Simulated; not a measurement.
**Ca: stress in a strained cell**

Ca is deformed so: xy engineering shear strain of +1 %. What stress and forces result, by LAPW, PAW and all-electron datasets made for the crystal?

Computed with an electronic-structure code (DFT PBE, scalar-relativistic, unless a step's input says otherwise).

## 1. The system as given

It takes space group Fm-3m (No. 225, cubic). Conventional cell: a = 5.588 Å, b = 5.588 Å, c = 5.588 Å, α = 90.00°, β = 90.00°, γ = 90.00°. Ca (site symmetry m-3m) is surrounded by 12 Ca at 3.95 Å.

As a file:

```cif
data_structure
_symmetry_space_group_name_H-M 'P 1'
_symmetry_Int_Tables_number 1
_cell_length_a 3.9516
_cell_length_b 3.9516
_cell_length_c 3.9516
_cell_angle_alpha 60.000
_cell_angle_beta 60.000
_cell_angle_gamma 60.000
_cell_volume 43.63
loop_
_atom_site_label
_atom_site_type_symbol
_atom_site_fract_x
_atom_site_fract_y
_atom_site_fract_z
_atom_site_occupancy
Ca1 Ca 0.00000 0.00000 0.00000 1
```

## 2. After the deformation

Space group Fm-3m before, Immm after.

## 3. All-electron LAPW

input.yaml reads:

```yaml
crystal:
  lattice:
    - [0.013971, 2.7942, 2.7942]
    - [2.7942, 0.013971, 2.7942]
    - [2.808171, 2.808171, 0.0]
  atoms:
    - { symbol: Ca, position: [0.0, 0.0, 0.0] }
kpoints:
  mp_grid: { grid: [11, 11, 11] }
scf:
  occupations: { method: fermi_dirac, width: 0.08 }
hamiltonian:
  xc: pbe
  pseudopotentials: { kind: all_electron, lapw: { basis_error: 0.0005 } }
output:
  forces: true
  stress: true
  eigenvalues: true
```

Output, cut to the lines that bear on the results:

```text
LAPW: plane waves up to 4.814 Å⁻¹, error target 5.0e-4 eV per atom; small_component_spin mean_spin; Ca in spheres of 1.966 Å, 10 of its electrons in bands, Dirac shells []
[...]
Pseudopotentials: kind: all_electron
Pseudopotential: Ca, LAPW, valence charge 10, Koelling and Harmon's equation, gaussian nucleus
Functional definition: PBE
[...]
Crystal: 1 atoms, lattice volume = 43.631 Å³
Basis set: ecut = 88.29544739973073 eV, 65 PW (Γ), exchange–correlation at level 2
Bands: 9, of which v1, the nominal top of the filled ones, is band 5 counted from 1 (4 counted from 0)
Symmetry: 8 space group operations
Space group: Immm (ITA 71), of the structure as read, at distance tolerance 3.5e-5 Å
k-points: 216 of 1331
[...]
SCF iter   1: F=—  HF=-18514.475991 eV  |F-HF|=—  |Δ(HF+E_count)|=         —  Δρ=3.36e-3  dr2=9.27e-3  ethr=9.32e-5  ⟨swp⟩=3.3  Hψ=15427  notcnv=0
[...]
SCF iter   5: F=-18514.480922 eV  HF=-18514.480922 eV  |F-HF|=2.10e-8  |Δ(HF+E_count)|=   2.58e-6  Δρ=5.86e-6  dr2=2.81e-8  ethr=6.40e-9  ⟨swp⟩=3.0  Hψ=6541  notcnv=0
[...]
the search or the solves at the SCF's close seem to have found levels that the self-consistency loop had missed (the run counts 1). By its estimate they hold under 1e-12 electrons; where the run keeps them, the occupations were computed again with them
SCF converged after 5 iterations
Free energy (F): -18514.480922 eV
[...]
E sigma→0 (E₀):  -18514.467811 eV
Entropy (-TS):   -0.026221 eV (-26.221 meV/atom)
Fermi energy:    4.990113 eV
[...]
--- Forces (eV/Å), atoms counted from 1 ---
  atom   1  Ca     0.00000000     0.00000000    -0.00000000
[...]
--- Stress (GPa, compression-positive) ---
       -0.544583      -0.149402      -0.000000
       -0.149402      -0.544583       0.000000
       -0.000000       0.000000      -0.547822
  P = ⅓ Tr σ = -0.5457 GPa (-5.457 kbar)
--- Band table (eV; the first three rows and the last of 216) ---
  k-point 0: bands = ["-37.1115", "-18.0292", "-18.0291", "-18.0290", "1.0311", "7.2539", "7.2838", "7.3160", "8.3116"]
[...]
```

It took 4.4 s on 1 thread, shared host.

Read from it: pressure -0.55 GPa; no gap.

## 4. Frozen-core PAW

input.yaml, as its differences from that of step 3:

```diff
@@ -13,3 +13,3 @@
   xc: pbe
-  pseudopotentials: { kind: all_electron, lapw: { basis_error: 0.0005 } }
+  pseudopotentials: { kind: paw }
 output:
@@ -18 +18,2 @@
   eigenvalues: true
+  efg: { contact_densities: true }
```

Output, cut to the lines that bear on the results:

```text
[...]
Pseudopotentials: kind: paw
Pseudopotential: Ca, paw, valence charge 10, recommended cutoff 420 eV (normal)
[... 1 set-up line as earlier in the session ...]
[...]
Crystal: 1 atoms, lattice volume = 43.631 Å³
Basis set: ecut = 420 eV, 869 PW (Γ), exchange–correlation on 54×54×54 points (8 copies of the dense FFT grid, shifted against one another)
Bands: 9, of which v1, the nominal top of the filled ones, is band 5 counted from 1 (4 counted from 0)
[... 2 set-up lines as earlier in the session ...]
k-points: 216 of 1331
[...]
SCF iter   1: F=—  HF=-1816.871332 eV  |F-HF|=—  |Δ(HF+E_count)|=         —  Δρ=7.32e-4  dr2=2.82e-4  ethr=1.77e-3  ⟨swp⟩=5.9  Hψ=16035  notcnv=0
[...]
SCF iter   6: F=-1816.871573 eV  HF=-1816.871573 eV  |F-HF|=2.04e-8  |Δ(HF+E_count)|=   1.05e-7  Δρ=6.00e-6  dr2=3.36e-8  ethr=1.00e-9  ⟨swp⟩=4.9  Hψ=9350  notcnv=0
[...]
SCF converged after 6 iterations
Free energy (F): -1816.871573 eV
[...]
E sigma→0 (E₀):  -1816.858461 eV
Entropy (-TS):   -0.026223 eV (-26.223 meV/atom)
Fermi energy:    4.712107 eV
[...]
--- Forces (eV/Å), atoms counted from 1 ---
  atom   1  Ca     0.00000000     0.00000000    -0.00000000
[...]
--- Stress (GPa, compression-positive) ---
       -0.545086      -0.149421      -0.000000
       -0.149421      -0.545086       0.000000
        0.000000       0.000000      -0.548336
  P = ⅓ Tr σ = -0.5462 GPa (-5.462 kbar)
--- PAW observables at the nuclei: V_zz in 10²¹ V/m², potentials from the cell's mean, atoms counted from 1 ---
  atom   1  Ca V_zz =    +0.061016   η = 0.9694   by run symmetry: allowed
            electrostatic potential = -2209.253110 V   contact ρ = 41260.729564 e/Å³
--- Band table (eV; the first three rows and the last of 216) ---
  k-point 0: bands = ["-37.3876", "-18.3078", "-18.3076", "-18.3075", "0.7530", "6.9756", "7.0055", "7.0377", "8.0334"]
[...]
```

It took 2.6 s on 1 thread, shared host.

In short: pressure -0.55 GPa; no gap; Vzz Ca 0.06 (η = 0.97) (10²¹ V/m²).

## 5. Datasets made for this crystal

input.yaml, as its differences from that of step 4:

```diff
@@ -13,3 +13,3 @@
   xc: pbe
-  pseudopotentials: { kind: paw }
+  pseudopotentials: { kind: all_electron, datasets: crystal }
 output:
```

Output, cut to the lines that bear on the results:

```text
[...]
[... 1 set-up line as earlier in the session ...]
Pseudopotential: Ca, paw, valence charge 10, recommended cutoff 200 eV (normal), Koelling and Harmon's equation, gaussian nucleus
[... 1 set-up line as earlier in the session ...]
[...]
Crystal: 1 atoms, lattice volume = 43.631 Å³
Basis set: ecut = 200 eV, 283 PW (Γ), exchange–correlation on 40×40×40 points (8 copies of the dense FFT grid, shifted against one another)
Bands: 9, of which v1, the nominal top of the filled ones, is band 5 counted from 1 (4 counted from 0)
[... 2 set-up lines as earlier in the session ...]
k-points: 216 of 1331
[...]
SCF iter   1: F=—  HF=-18514.467557 eV  |F-HF|=—  |Δ(HF+E_count)|=         —  Δρ=8.21e-3  dr2=2.82e-2  ethr=2.66e-4  ⟨swp⟩=5.4  Hψ=14218  notcnv=1
[...]
In the spheres:  the bands' charges fall short by 3.9e-7 e at most (sound up to 1e-3)
Fermi energy:    4.989949 eV
[...]
  The terms above E_closure are by the made datasets' own strengths, without shells solved beside the bands.
--- Forces (eV/Å), atoms counted from 1 ---
  atom   1  Ca     0.00000000     0.00000000    -0.00000000
[...]
--- Stress (GPa, compression-positive) ---
       -0.546519      -0.149435       0.000000
       -0.149435      -0.546519       0.000000
        0.000000       0.000000      -0.549772
  P = ⅓ Tr σ = -0.5476 GPa (-5.476 kbar)
--- PAW observables at the nuclei: V_zz in 10²¹ V/m², potentials from the cell's mean, atoms counted from 1 ---
  atom   1  Ca V_zz =    +0.060906   η = 0.9711   by run symmetry: allowed
            electrostatic potential = -2209.266911 V   contact ρ = 41305.080285 e/Å³
--- Band table (eV; the first three rows and the last of 216) ---
  k-point 0: bands = ["-37.1114", "-18.0292", "-18.0291", "-18.0289", "1.0309", "7.2535", "7.2834", "7.3157"]
[...]
```

Run time: 8.5 s. Hardware: 1 thread, shared host.

Read from it: pressure -0.55 GPa; no gap; Vzz Ca 0.06 (η = 0.97) (10²¹ V/m²).

## 6. Stress and forces compared

Stress (GPa, compression positive):

| method | xx | yy | zz | yz | xz | xy |
| --- | --- | --- | --- | --- | --- | --- |
| LAPW | -0.54 | -0.54 | -0.55 | 0.00 | 0.00 | -0.15 |
| PAW | -0.55 | -0.55 | -0.55 | 0.00 | 0.00 | -0.15 |
| crystal datasets | -0.55 | -0.55 | -0.55 | 0.00 | 0.00 | -0.15 |

| method | pressure (GPa) | Vzz Ca (10²¹ V/m²) | SCF cycles, all passes | time |
| --- | --- | --- | --- | --- |
| LAPW | -0.55 | – | 5 | 4.4 s |
| PAW | -0.55 | 0.06 | 6 | 2.6 s |
| crystal datasets | -0.55 | 0.06 | 7 | 8.5 s |

## 7. Results

```
                                 quantity                                              value
                                 pressure  LAPW -0.55, PAW -0.55, crystal datasets -0.55 GPa
largest shear or deviatoric stress (LAPW)                                           0.15 GPa
```

In words: The largest part of the stress beyond the pressure is 0.15 GPa in size, in the xy component. No run of the undeformed cell stands beside it, so the pressure holds what the given cell had before the change. PAW: stress within 0.01 GPa of LAPW. Crystal datasets: stress within 0.01 GPa of LAPW.
